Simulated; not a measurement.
# NbH2: a two-dimensional strain map

Aim: for NbH2, map the energy over biaxial and axial strain.

Computed with an electronic-structure code (DFT r2SCAN, scalar-relativistic, plane waves, PAW, unless a step's input says otherwise).

1 further run of the same task is left out (set aside as unsound or not needed).

**1. Starting point**

The structure is cubic, space group Fm-3m (No. 225). Conventional cell: a = 4.563 Å, b = 4.563 Å, c = 4.563 Å, α = 90.00°, β = 90.00°, γ = 90.00°. Nb (site symmetry m-3m) has 8 H at 1.98 Å as nearest neighbours. H (site symmetry -43m) is surrounded by 4 Nb at 1.98 Å.

As a file:

```
Nb H
1.0
     0.00000    2.28150    2.28150
     2.28150    0.00000    2.28150
     2.28150    2.28150    0.00000
Nb H
1 2
Direct
  0.00000 0.00000 0.00000
  0.25000 0.25000 0.25000
  0.75000 0.75000 0.75000
```

The structure comes from the Crystallography Open Database.

**2. Probe: one point at the start**

Contents of input.yaml:

```yaml
crystal:
  lattice:
    - [0.0, 2.2815, 2.2815]
    - [2.2815, 0.0, 2.2815]
    - [2.2815, 2.2815, 0.0]
  atoms:
    - { symbol: Nb, position: [0.0, 0.0, 0.0] }
    - { symbol: H, position: [0.25, 0.25, 0.25] }
    - { symbol: H, position: [0.75, 0.75, 0.75] }
basis:
  ecutwfc: 500
kpoints:
  mp_grid: { grid: [6, 6, 6] }
hamiltonian:
  xc: r2scan
scf:
  occupations: { method: gaussian, width: 0.1 }
output:
  forces: true
  stress: true
  eigenvalues: true
```

Started as:

```
$ dft run input.yaml --threads 1 --pin off --max-ram 1228MiB --backend cpu --events-out ev --progress --plain --runs-dir out
```

What it wrote, shortened:

```text
[...]
SCF converged after 6 iterations
Free energy (F): -4596.369673 eV
[...]
E sigma→0 (E₀):  -4596.367660 eV
Entropy (-TS):   -0.004027 eV (-1.342 meV/atom)
Fermi energy:    14.995216 eV
[...]
--- Forces (eV/Å), atoms counted from 1 ---
  atom   1  Nb    -0.00000000     0.00000000    -0.00000000
  atom   2  H      0.00000000     0.00000000     0.00000000
  atom   3  H     -0.00000000     0.00000000     0.00000000
[...]
--- Stress (GPa, compression-positive) ---
       -2.234456       0.000000       0.000000
       -0.000000      -2.234456      -0.000000
       -0.000000       0.000000      -2.234456
  P = ⅓ Tr σ = -2.2345 GPa (-22.345 kbar)
--- Band table (eV; the first three rows and the last of 16) ---
  k-point 0: bands = ["-42.0919", "-17.1317", "-17.1317", "-17.1317", "3.9105", "13.7180", "13.8480", "13.8480", "13.8480", "16.5815", "16.5815", "28.0552"]
[...]
```

It took 1 s on 1 thread of an x86-64 CPU, shared host; peak memory 0.42 GiB.

The cell is taken as given, not relaxed at this level.

**3. Zero of the scan**

Edit input.yaml of step 2 so:

```diff
@@ -12,3 +12,3 @@
 kpoints:
-  mp_grid: { grid: [6, 6, 6] }
+  mp_grid: { grid: [18, 18, 18] }
 hamiltonian:
@@ -16,3 +16,3 @@
 scf:
-  occupations: { method: gaussian, width: 0.1 }
+  occupations: { method: gaussian, width: 0.15 }
 output:
```

Started as:

```
$ dft run input.yaml --threads 1 --pin off --max-ram 1228MiB --backend cpu --events-out ev --progress --plain --runs-dir out
```

What it wrote, shortened:

```text
Warning: RAYON_NUM_THREADS=1 ignored (pool sized by the plan → 1); use --threads N
[...]
Pseudopotentials: kind: paw
Pseudopotential: Nb, paw, valence charge 13, recommended cutoff 500 eV (meta_gga), Nb.paw
Pseudopotential: H, paw, valence charge 1, recommended cutoff 500 eV (meta_gga), H.paw
Functional definition: r2SCAN
[...]
Crystal: 3 atoms, lattice volume = 23.752 Å³
Basis set: ecut = 500 eV, 609 PW (Γ), exchange–correlation on 96×96×96 points (64 copies of the dense FFT grid, shifted against one another)
Bands: 12, of which v1, the nominal top of the filled ones, is band 8 counted from 1 (7 counted from 0)
Symmetry: 48 space group operations
Space group: Fm-3m (ITA 225), of the structure as read, at distance tolerance 2.9e-5 Å
k-points: 195 of 5832
[...]
SCF iter   1: F=—  HF=-4596.343170 eV  |F-HF|=—  |Δ(HF+E_count)|=         —  Δρ=8.53e-3  dr2=1.02e-2  dr2_τ=1.90e-2  ethr=1.77e-3  ⟨swp⟩=5.1  Hψ=13578  notcnv=0
[...]
SCF iter   6: F=-4596.335873 eV  HF=-4596.335873 eV  |F-HF|=8.35e-10  |Δ(HF+E_count)|=   5.09e-7  Δρ=9.25e-6  dr2=2.02e-8  dr2_τ=2.62e-9  ethr=6.67e-10  ⟨swp⟩=6.8  Hψ=11219  notcnv=0
[...]
SCF converged after 6 iterations
Free energy (F): -4596.335873 eV
[...]
E sigma→0 (E₀):  -4596.330424 eV
Entropy (-TS):   -0.010897 eV (-3.632 meV/atom)
Fermi energy:    15.261718 eV
[...]
--- Forces (eV/Å), atoms counted from 1 ---
  atom   1  Nb    -0.00000000     0.00000000     0.00000000
  atom   2  H      0.00000000     0.00000000     0.00000000
  atom   3  H      0.00000000     0.00000000     0.00000000
[...]
--- Stress (GPa, compression-positive) ---
       -1.907883      -0.000000       0.000000
        0.000000      -1.907883      -0.000000
        0.000000       0.000000      -1.907883
  P = ⅓ Tr σ = -1.9079 GPa (-19.079 kbar)
--- Band table (eV; the first three rows and the last of 195) ---
  k-point 0: bands = ["-42.0927", "-17.1329", "-17.1329", "-17.1329", "3.9062", "13.7072", "13.8532", "13.8532", "13.8532", "16.5708", "16.5708", "28.0584"]
[...]
```

It took 5.7 s on 1 thread of an x86-64 CPU, shared host; peak memory 0.51 GiB.

Reference values: F = -4596.3359 eV; pressure -1.91 GPa; largest force 0.000 eV/Å; gap on the mesh none (metal).

**4. Next: a two-dimensional strain map**

The cell is strained by p along both x and y and by q along z, with fractional coordinates fixed.

**5. p = -0.050, q = -0.050**

Edit input.yaml of step 3 so:

```diff
@@ -2,5 +2,5 @@
   lattice:
-    - [0.0, 2.2815, 2.2815]
-    - [2.2815, 0.0, 2.2815]
-    - [2.2815, 2.2815, 0.0]
+    - [0.0, 2.167425, 2.167425]
+    - [2.167425, 0.0, 2.167425]
+    - [2.167425, 2.167425, 0.0]
   atoms:
```

Started as:

```
$ dft run input.yaml --threads 1 --pin off --max-ram 1228MiB --backend cpu --events-out ev --progress --plain --runs-dir out
```

What it wrote, shortened:

```text
Warning: RAYON_NUM_THREADS=1 ignored (pool sized by the plan → 1); use --threads N
[...]
Pseudopotentials: kind: paw
Pseudopotential: Nb, paw, valence charge 13, recommended cutoff 500 eV (meta_gga), Nb.paw
Pseudopotential: H, paw, valence charge 1, recommended cutoff 500 eV (meta_gga), H.paw
Functional definition: r2SCAN
[...]
Crystal: 3 atoms, lattice volume = 20.364 Å³
Basis set: ecut = 500 eV, 531 PW (Γ), exchange–correlation on 96×96×96 points (64 copies of the dense FFT grid, shifted against one another)
Bands: 12, of which v1, the nominal top of the filled ones, is band 8 counted from 1 (7 counted from 0)
Symmetry: 48 space group operations
Space group: Fm-3m (ITA 225), of the structure as read, at distance tolerance 2.7e-5 Å
k-points: 195 of 5832
[...]
SCF iter   1: F=—  HF=-4596.023967 eV  |F-HF|=—  |Δ(HF+E_count)|=         —  Δρ=9.35e-3  dr2=6.88e-3  dr2_τ=3.64e-2  ethr=1.77e-3  ⟨swp⟩=5.0  Hψ=13830  notcnv=0
[...]
SCF iter   7: F=-4596.026562 eV  HF=-4596.026562 eV  |F-HF|=3.99e-9  |Δ(HF+E_count)|=   7.81e-9  Δρ=7.78e-6  dr2=8.87e-9  dr2_τ=1.64e-10  ethr=6.67e-10  ⟨swp⟩=5.9  Hψ=9605  notcnv=0
[...]
SCF converged after 7 iterations
Free energy (F): -4596.026562 eV
[...]
E sigma→0 (E₀):  -4596.022050 eV
Entropy (-TS):   -0.009023 eV (-3.008 meV/atom)
Fermi energy:    18.158444 eV
[...]
--- Forces (eV/Å), atoms counted from 1 ---
  atom   1  Nb    -0.00000000    -0.00000000    -0.00000000
  atom   2  H      0.00000000    -0.00000000     0.00000000
  atom   3  H      0.00000000    -0.00000000     0.00000000
[...]
--- Stress (GPa, compression-positive) ---
       35.777203      -0.000000       0.000000
        0.000000      35.777203      -0.000000
        0.000000      -0.000000      35.777203
  P = ⅓ Tr σ = 35.7772 GPa (357.772 kbar)
--- Band table (eV; the first three rows and the last of 195) ---
  k-point 0: bands = ["-39.0252", "-13.8915", "-13.8915", "-13.8915", "5.9747", "16.3200", "16.4673", "16.4673", "16.4673", "19.7927", "19.7927", "31.8292"]
[...]
```

It took 4.9 s on 1 thread of an x86-64 CPU, shared host; peak memory 0.49 GiB.

**6. At p = -0.050, q = 0.000**

Edit input.yaml of step 5 so:

```diff
@@ -2,4 +2,4 @@
   lattice:
-    - [0.0, 2.167425, 2.167425]
-    - [2.167425, 0.0, 2.167425]
+    - [0.0, 2.167425, 2.2815]
+    - [2.167425, 0.0, 2.2815]
     - [2.167425, 2.167425, 0.0]
```

Started as:

```
$ dft run input.yaml --threads 1 --pin off --max-ram 1228MiB --backend cpu --events-out ev --progress --plain --runs-dir out
```

What it wrote, shortened:

```text
[...]
SCF converged after 7 iterations
Free energy (F): -4596.195403 eV
[...]
E sigma→0 (E₀):  -4596.190583 eV
Entropy (-TS):   -0.009641 eV (-3.214 meV/atom)
Fermi energy:    17.165580 eV
[...]
--- Forces (eV/Å), atoms counted from 1 ---
  atom   1  Nb    -0.00000000     0.00000000    -0.00000000
  atom   2  H     -0.00000000    -0.00000000     0.00000000
  atom   3  H     -0.00000000     0.00000000     0.00000000
[...]
--- Stress (GPa, compression-positive) ---
       23.321837       0.000000       0.000000
        0.000000      23.321837      -0.000000
        0.000000       0.000000      15.351023
  P = ⅓ Tr σ = 20.6649 GPa (206.649 kbar)
--- Band table (eV; the first three rows and the last of 480) ---
  k-point 0: bands = ["-40.0814", "-15.0507", "-15.0000", "-15.0000", "5.2278", "15.2569", "15.4551", "15.7423", "15.7423", "18.2342", "19.0595", "30.6001"]
[...]
```

Wall time 11 s (1 thread of an x86-64 CPU, shared host); peak memory 0.58 GiB.

**7. Point p = -0.050, q = 0.050**

Edit input.yaml of step 6 so:

```diff
@@ -2,4 +2,4 @@
   lattice:
-    - [0.0, 2.167425, 2.2815]
-    - [2.167425, 0.0, 2.2815]
+    - [0.0, 2.167425, 2.395575]
+    - [2.167425, 0.0, 2.395575]
     - [2.167425, 2.167425, 0.0]
```

Started as:

```
$ dft run input.yaml --threads 1 --pin off --max-ram 1228MiB --backend cpu --events-out ev --progress --plain --runs-dir out
```

What it wrote, shortened:

```text
Warning: RAYON_NUM_THREADS=1 ignored (pool sized by the plan → 1); use --threads N
[...]
Pseudopotentials: kind: paw
Pseudopotential: Nb, paw, valence charge 13, recommended cutoff 500 eV (meta_gga), Nb.paw
Pseudopotential: H, paw, valence charge 1, recommended cutoff 500 eV (meta_gga), H.paw
Functional definition: r2SCAN
[...]
Crystal: 3 atoms, lattice volume = 22.508 Å³
Basis set: ecut = 500 eV, 565 PW (Γ), exchange–correlation on 96×96×96 points (64 copies of the dense FFT grid, shifted against one another)
Bands: 12, of which v1, the nominal top of the filled ones, is band 8 counted from 1 (7 counted from 0)
Symmetry: 16 space group operations
Space group: I4/mmm (ITA 139), of the structure as read, at distance tolerance 2.8e-5 Å
k-points: 480 of 5832
[...]
SCF iter   1: F=—  HF=-4596.244755 eV  |F-HF|=—  |Δ(HF+E_count)|=         —  Δρ=8.75e-3  dr2=8.59e-3  dr2_τ=2.32e-2  ethr=1.77e-3  ⟨swp⟩=5.0  Hψ=33565  notcnv=0
[...]
SCF iter   6: F=-4596.240951 eV  HF=-4596.240951 eV  |F-HF|=3.29e-8  |Δ(HF+E_count)|=   4.66e-7  Δρ=1.80e-5  dr2=6.80e-8  dr2_τ=9.77e-9  ethr=6.67e-10  ⟨swp⟩=7.0  Hψ=28904  notcnv=0
[...]
SCF converged after 6 iterations
Free energy (F): -4596.240951 eV
[...]
E sigma→0 (E₀):  -4596.235324 eV
Entropy (-TS):   -0.011255 eV (-3.752 meV/atom)
Fermi energy:    16.271938 eV
[...]
--- Forces (eV/Å), atoms counted from 1 ---
  atom   1  Nb    -0.00000000     0.00000000     0.00000000
  atom   2  H      0.00000000     0.00000000     0.00000000
  atom   3  H      0.00000000     0.00000000     0.00000000
[...]
--- Stress (GPa, compression-positive) ---
       13.606260       0.000000       0.000000
        0.000000      13.606260      -0.000000
        0.000000       0.000000      -1.030094
  P = ⅓ Tr σ = 8.7275 GPa (87.275 kbar)
--- Band table (eV; the first three rows and the last of 480) ---
  k-point 0: bands = ["-41.0570", "-16.1105", "-16.0095", "-16.0095", "4.5615", "14.1773", "14.7257", "15.1107", "15.1107", "16.7740", "18.3512", "28.7358"]
[...]
```

Run time: 8.5 s. Hardware: 1 thread of an x86-64 CPU, shared host; peak memory 0.58 GiB.

(Part 1 of 2 ends here.)
